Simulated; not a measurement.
**C3H3F5: a spread of methods and bases**

How do the results and run time of C3H3F5 respond when the settings are drawn wide?

Computed with an electronic-structure code, Gaussian basis. Level: the settings change from run to run.

## Step 1: The relaxed structure

The structure was relaxed beforehand with PBE0-D4 in a triple-zeta def2 set.

11 atoms, charge 0, spin multiplicity 1.

Atoms are counted from 1 here; the program's logs count them from 0.

Bond lengths: F1–C2 1.347 Å, C2–F3 1.357 Å, C2–C4 1.518 Å, C2–H9 1.093 Å, C4–F5 1.366 Å, C4–C6 1.517 Å, C4–H10 1.095 Å, C6–F7 1.354 Å, C6–F8 1.348 Å, C6–H11 1.094 Å. Angles: F1–C2–F3 108.0°, F1–C2–C4 109.4°, F1–C2–H9 108.9°, F3–C2–C4 108.6°, F3–C2–H9 109.1°, C4–C2–H9 112.7°, C2–C4–F5 108.2°, C2–C4–C6 111.8°, C2–C4–H10 108.9°, F5–C4–C6 109.7°, F5–C4–H10 109.2°, C6–C4–H10 108.9°, C4–C6–F7 110.0°, C4–C6–F8 109.5°, C4–C6–H11 111.8°, F7–C6–F8 108.0°, F7–C6–H11 108.6°, F8–C6–H11 109.0°.

As a file:

```mol
C3H3F5
  3D, bonds by distance, orders not assigned

 11 10  0  0  0  0  0  0  0  0999 V2000
   -2.3899   -0.1998   -0.0323 F   0  0
   -1.1349   -0.4335    0.3977 C   0  0
   -0.8600   -1.7469    0.1974 F   0  0
   -0.1595    0.3948   -0.4194 C   0  0
   -0.4001    1.7147   -0.1623 F   0  0
    1.2820    0.0626   -0.0811 C   0  0
    1.5171    0.3072    1.2295 F   0  0
    2.1055    0.8473   -0.8051 F   0  0
   -1.0812   -0.2151    1.4678 H   0  0
   -0.3297    0.1975   -1.4834 H   0  0
    1.5160   -0.9858   -0.2883 H   0  0
  1  2  8  0
  2  3  8  0
  2  4  8  0
  4  5  8  0
  4  6  8  0
  6  7  8  0
  6  8  8  0
  2  9  8  0
  4 10  8  0
  6 11  8  0
M  END
```

## Step 2: PBEsol/6-31G*

Set apart from the defaults: coordinates scaled by 0.96, density fitting with def2-universal-jkfit.

The input, in.yaml:

```yaml
crystal:
  periodic: [false, false, false]
  atoms:
    - {symbol: F, position_ang: [-2.294336, -0.191803, -0.030972]}
    - {symbol: C, position_ang: [-1.089531, -0.416113, 0.381803]}
    - {symbol: F, position_ang: [-0.825590, -1.677011, 0.189552]}
    - {symbol: C, position_ang: [-0.153165, 0.379031, -0.402604]}
    - {symbol: F, position_ang: [-0.384127, 1.646070, -0.155845]}
    - {symbol: C, position_ang: [1.230687, 0.060111, -0.077827]}
    - {symbol: F, position_ang: [1.456458, 0.294924, 1.180323]}
    - {symbol: F, position_ang: [2.021306, 0.813373, -0.772915]}
    - {symbol: H, position_ang: [-1.037930, -0.206541, 1.409104]}
    - {symbol: H, position_ang: [-0.316502, 0.189602, -1.424028]}
    - {symbol: H, position_ang: [1.455321, -0.946363, -0.276816]}
basis:
  gaussian: {orbitals: "6-31G*", fitting: {mean_field: def2-universal-jkfit}}
hamiltonian: {xc: {name: PBEsol}}
output: {forces: true}
```

On the command line:

```console
> dft run in.yaml --threads 4 --pin off --events-out ev --progress --plain --max-ram 11315MiB
```

The log of the run (excerpt; [...] marks lines left out):

```text
Functional definition: PBEsol
  name "PBEsol"
  cite "Perdew et al., Phys. Rev. Lett. 100, 136406 (2008) doi:10.1103/PhysRevLett.100.136406"
  cite "Perdew, Burke & Ernzerhof, Phys. Rev. Lett. 77, 3865 (1996) doi:10.1103/PhysRevLett.77.3865"
  parent pbesol
[...]
664 factors; integrals over basis functions are off by at most 4.1e-2 eV
[...]
mean field -16673.03347064 eV, -612.7226786582 hartree, gradient 6.0e-5 eV, S^2 0.000000; 0 other end points of the search recorded, 0 dependent functions left out
[...]
reference -16673.03348641 eV, -612.7226792375 hartree; 33, 33 occupied and 93, 93 virtual orbitals, 664 factors
Total energy: -16673.03348641 eV, -612.7226792375 hartree
Atom 0 at    -2.294336    -0.191803    -0.030972 Å, force    -3.590501     0.860899    -1.098045 eV/Å
Atom 1 at    -1.089531    -0.416113     0.381803 Å, force     0.651728     0.529950     0.251688 eV/Å
Atom 2 at    -0.825590    -1.677011     0.189552 Å, force     0.885645    -3.610403    -0.413551 eV/Å
Atom 3 at    -0.153165     0.379031    -0.402604 Å, force     0.189725    -0.823248     0.004568 eV/Å
Atom 4 at    -0.384127     1.646070    -0.155845 Å, force    -0.555870     3.450974     0.639694 eV/Å
Atom 5 at     1.230687     0.060111    -0.077827 Å, force    -0.643219    -0.888672    -0.504618 eV/Å
Atom 6 at     1.456458     0.294924     1.180323 Å, force     0.500380     0.580477     3.664056 eV/Å
Atom 7 at     2.021306     0.813373    -0.772915 Å, force     2.298688     2.187665    -2.177259 eV/Å
Atom 8 at    -1.037930    -0.206541     1.409104 Å, force     0.273381     0.622878     2.296017 eV/Å
Atom 9 at    -0.316502     0.189602    -1.424028 Å, force    -0.385972    -0.599493    -2.165118 eV/Å
Atom 10 at     1.455321    -0.946363    -0.276816 Å, force     0.376014    -2.311028    -0.497431 eV/Å
Dipole moment:     0.012738    -0.204933    -0.051352 e Å
```

Wall time 0.5 s (4 threads of AMD EPYC 9R45, shared host).

Largest force 3.852 eV/Å, dipole 1.02 D.

## Step 3: B97M-V/STO-3G

Options: finite nuclei, high accuracy.

The input, in.yaml:

```yaml
crystal:
  periodic: [false, false, false]
  atoms:
    - {symbol: F, position_ang: [-2.389933, -0.199795, -0.032263]}
    - {symbol: C, position_ang: [-1.134928, -0.433451, 0.397711]}
    - {symbol: F, position_ang: [-0.859990, -1.746887, 0.197450]}
    - {symbol: C, position_ang: [-0.159546, 0.394824, -0.419379]}
    - {symbol: F, position_ang: [-0.400133, 1.714656, -0.162338]}
    - {symbol: C, position_ang: [1.281966, 0.062615, -0.081070]}
    - {symbol: F, position_ang: [1.517144, 0.307213, 1.229503]}
    - {symbol: F, position_ang: [2.105528, 0.847263, -0.805119]}
    - {symbol: H, position_ang: [-1.081177, -0.215147, 1.467817]}
    - {symbol: H, position_ang: [-0.329689, 0.197502, -1.483363]}
    - {symbol: H, position_ang: [1.515959, -0.985795, -0.288350]}
basis:
  gaussian: {orbitals: STO-3G, nuclear_model: gaussian}
hamiltonian: {xc: {name: B97M-V}}
accuracy: high
output: {forces: true}
```

Same command.

The log of the run (excerpt; [...] marks lines left out):

```text
Functional definition: B97M-V
  name "B97M-V"
  cite "Mardirossian & Head-Gordon, J. Chem. Phys. 142, 074111 (2015) doi:10.1063/1.4907719"
  cite "Becke, J. Chem. Phys. 107, 8554 (1997) doi:10.1063/1.475007"
  cite "Vydrov & Van Voorhis, J. Chem. Phys. 133, 244103 (2010) doi:10.1063/1.3521275"
  # Of w^i u^j: cxij and so on, Table III.
[...]
  gx(w, u) = cx00 + cx01*u + cx02*u^2 + (cx10 + cx11*u)*w
  gss(w, u) = css00 + css02*u^2 + css10*w + (css32*w^3 + css42*w^4)*u^2
  gos(w, u) = cos00 + cos01*u + cos03*u^3 + cos10*w + cos32*w^3*u^2
[...]
      + integral(e_c_pw_mod_opposite_spin*gos(b97_w_opposite, b97_u_opposite)) + vv10(b, c)
979 factors; integrals over basis functions are off by at most 2.9e-8 eV
[...]
mean field -16508.15965028 eV, -606.6636775152 hartree, gradient 4.7e-8 eV, S^2 0.000000; 0 other end points of the search recorded, 0 dependent functions left out
[...]
Atom 1 at    -1.134928    -0.433451     0.397711 Å, force    -0.070368    -0.693386     0.790779 eV/Å
Atom 2 at    -0.859990    -1.746887     0.197450 Å, force     0.599101    -2.755590    -0.264131 eV/Å
Atom 3 at    -0.159546     0.394824    -0.419379 Å, force    -0.510844     0.742813    -1.328215 eV/Å
Atom 4 at    -0.400133     1.714656    -0.162338 Å, force    -0.258098     2.334330     0.405493 eV/Å
Atom 5 at     1.281966     0.062615    -0.081070 Å, force     0.656570    -1.088596     0.042884 eV/Å
Atom 6 at     1.517144     0.307213     1.229503 Å, force     0.344563     0.478488     2.785010 eV/Å
Atom 7 at     2.105528     0.847263    -0.805119 Å, force     1.814255     1.762005    -1.749926 eV/Å
Atom 8 at    -1.081177    -0.215147     1.467817 Å, force     0.439546     0.622988     1.461580 eV/Å
Atom 9 at    -0.329689     0.197502    -1.483363 Å, force    -0.124498    -0.462085    -0.805454 eV/Å
Atom 10 at     1.515959    -0.985795    -0.288350 Å, force    -0.036561    -1.628641    -0.427439 eV/Å
Dipole moment:     0.010083    -0.142748    -0.040124 e Å
```

It took 9 s on 4 threads of AMD EPYC 9R45, shared host.

Largest force 3.075 eV/Å, dipole 0.71 D.

## Step 4: r2SCAN0/def2-mTZVP

Set apart from the defaults: D4 dispersion, high accuracy.

Edit in.yaml of step 3 so:

```diff
@@ -15,5 +15,4 @@
 basis:
-  gaussian: {orbitals: STO-3G, nuclear_model: gaussian}
-hamiltonian: {xc: {name: B97M-V}}
+  gaussian: {orbitals: def2-mTZVP}
+hamiltonian: {xc: {name: r2SCAN0}, dispersion: d4}
 accuracy: high
-output: {forces: true}
```

The command is unchanged.

The log of the run (excerpt; [...] marks lines left out):

```text
Functional definition: r2SCAN0
  name "r2SCAN0"
  cite "Bursch, Neugebauer, Ehlert & Grimme, J. Chem. Phys. 156, 134105 (2022) doi:10.1063/5.0086040"
  cite "Furness, Kaplan, Ning, Perdew & Sun, J. Phys. Chem. Lett. 11, 8208 (2020) doi:10.1021/acs.jpclett.0c02405"
  cite "Furness, Kaplan, Ning, Perdew & Sun, J. Phys. Chem. Lett. 11, 9248 (2020) doi:10.1021/acs.jpclett.0c03077"
  parent r2scan
[...]
3360 factors; integrals over basis functions are off by at most 2.2e-8 eV
[...]
mean field -16741.14705354 eV, -615.2258066607 hartree, gradient 3.8e-8 eV, S^2 0.000000; 0 other end points of the search recorded, 0 dependent functions left out
reference -16741.14705407 eV, -615.2258066802 hartree; 33, 33 occupied and 128, 128 virtual orbitals, 3360 factors
Total energy: -16741.20682681 eV, -615.2280032876 hartree
```

It took 3.8 s on 4 threads of AMD EPYC 9R45, shared host; peak memory 0.96 GiB.

## Step 5: B2GP-PLYP/def2-SVPD

Options: finite nuclei.

Edit in.yaml of step 4 so:

```diff
@@ -15,4 +15,4 @@
 basis:
-  gaussian: {orbitals: def2-mTZVP}
-hamiltonian: {xc: {name: r2SCAN0}, dispersion: d4}
-accuracy: high
+  gaussian: {orbitals: def2-SVPD, nuclear_model: gaussian}
+hamiltonian: {xc: {name: B2GP-PLYP}}
+output: {forces: true}
```

Same command.

The log of the run (excerpt; [...] marks lines left out):

```text
Functional definition: B2GP-PLYP
  name "B2GP-PLYP"
  cite "Karton, Tarnopolsky, Lamère, Schatz & Martin, J. Phys. Chem. A 112, 12868 (2008) doi:10.1021/jp801805p"
  cite "Becke, Phys. Rev. A 38, 3098 (1988) doi:10.1103/PhysRevA.38.3098"
  cite "Lee, Yang & Parr, Phys. Rev. B 37, 785 (1988) doi:10.1103/PhysRevB.37.785"
[...]
1948 factors; integrals over basis functions are off by at most 1.1e-3 eV
[...]
mean field -16700.35483513 eV, -613.7267202840 hartree, gradient 3.3e-6 eV, S^2 0.000000; 0 other end points of the search recorded, 0 dependent functions left out
8 core orbitals not correlated: weight in the atoms' cores, before any rotation towards them, 1.000 or more for the frozen orbitals, at most 0.000 for the correlated occupied ones
reference -16700.35497457 eV, -613.7267254082 hartree; 25, 25 occupied and 166, 166 virtual orbitals, 1948 factors
[...]
Atom 1 at    -1.134928    -0.433451     0.397711 Å, force     0.048169     0.159092     0.141807 eV/Å
Atom 2 at    -0.859990    -1.746887     0.197450 Å, force     0.078881    -0.241891    -0.044400 eV/Å
Atom 3 at    -0.159546     0.394824    -0.419379 Å, force     0.024900    -0.182995    -0.055939 eV/Å
Atom 4 at    -0.400133     1.714656    -0.162338 Å, force    -0.028649     0.229610     0.055817 eV/Å
Atom 5 at     1.281966     0.062615    -0.081070 Å, force    -0.055302    -0.131668    -0.089245 eV/Å
Atom 6 at     1.517144     0.307213     1.229503 Å, force     0.013948     0.040965     0.242928 eV/Å
Atom 7 at     2.105528     0.847263    -0.805119 Å, force     0.131506     0.138790    -0.136248 eV/Å
Atom 8 at    -1.081177    -0.215147     1.467817 Å, force    -0.000778     0.005286     0.066074 eV/Å
Atom 9 at    -0.329689     0.197502    -1.483363 Å, force    -0.019476    -0.006323    -0.088296 eV/Å
Atom 10 at     1.515959    -0.985795    -0.288350 Å, force     0.022214    -0.061695    -0.009436 eV/Å
Dipole moment:     0.029638    -0.307456    -0.069669 e Å
```

Wall time 6 s (4 threads of AMD EPYC 9R45, shared host); peak memory 0.82 GiB.

Largest force 0.258 eV/Å, dipole 1.52 D.

## Step 6: LC-wPBE/6-31G

This run has a point charge of -1.00 e beside it, high accuracy, the search for lower states set to light.

Edit in.yaml of step 5 so:

```diff
@@ -15,4 +15,5 @@
 basis:
-  gaussian: {orbitals: def2-SVPD, nuclear_model: gaussian}
-hamiltonian: {xc: {name: B2GP-PLYP}}
-output: {forces: true}
+  gaussian: {orbitals: 6-31G, point_charges: [{charge: -1.00, position_ang: [6.871, 0.814, -0.526]}]}
+hamiltonian: {xc: {name: LC-wPBE}}
+accuracy: high
+scf: {lower_state_search: light}
```

Launched as before.

The log of the run (excerpt; [...] marks lines left out):

```text
Functional definition: LC-wPBE
  name "LC-wPBE"
  cite "Vydrov & Scuseria, J. Chem. Phys. 125, 234109 (2006) doi:10.1063/1.2409292"
  cite "Heyd & Scuseria, J. Chem. Phys. 120, 7274 (2004) doi:10.1063/1.1668634"
  cite "Ernzerhof & Perdew, J. Chem. Phys. 109, 3313 (1998) doi:10.1063/1.476928"
  cite "Perdew, Burke & Ernzerhof, Phys. Rev. Lett. 77, 3865 (1996) doi:10.1103/PhysRevLett.77.3865"
  parent pbe
[...]
1948 factors; integrals over basis functions are off by at most 4.2e-9 eV
519 factors; integrals over basis functions are off by at most 2.5e-9 eV
[...]
mean field -16729.95997809 eV, -614.8146892205 hartree, gradient 3.5e-8 eV, S^2 0.000000; 0 other end points of the search recorded, 0 dependent functions left out
reference -16729.95997809 eV, -614.8146892205 hartree; 33, 33 occupied and 45, 45 virtual orbitals, 1948 factors
Total energy: -16729.95997809 eV, -614.8146892205 hartree
```

Run time: 1.1 s. Hardware: 4 threads of AMD EPYC 9R45, shared host.

(Continued in part 2 of 2.)
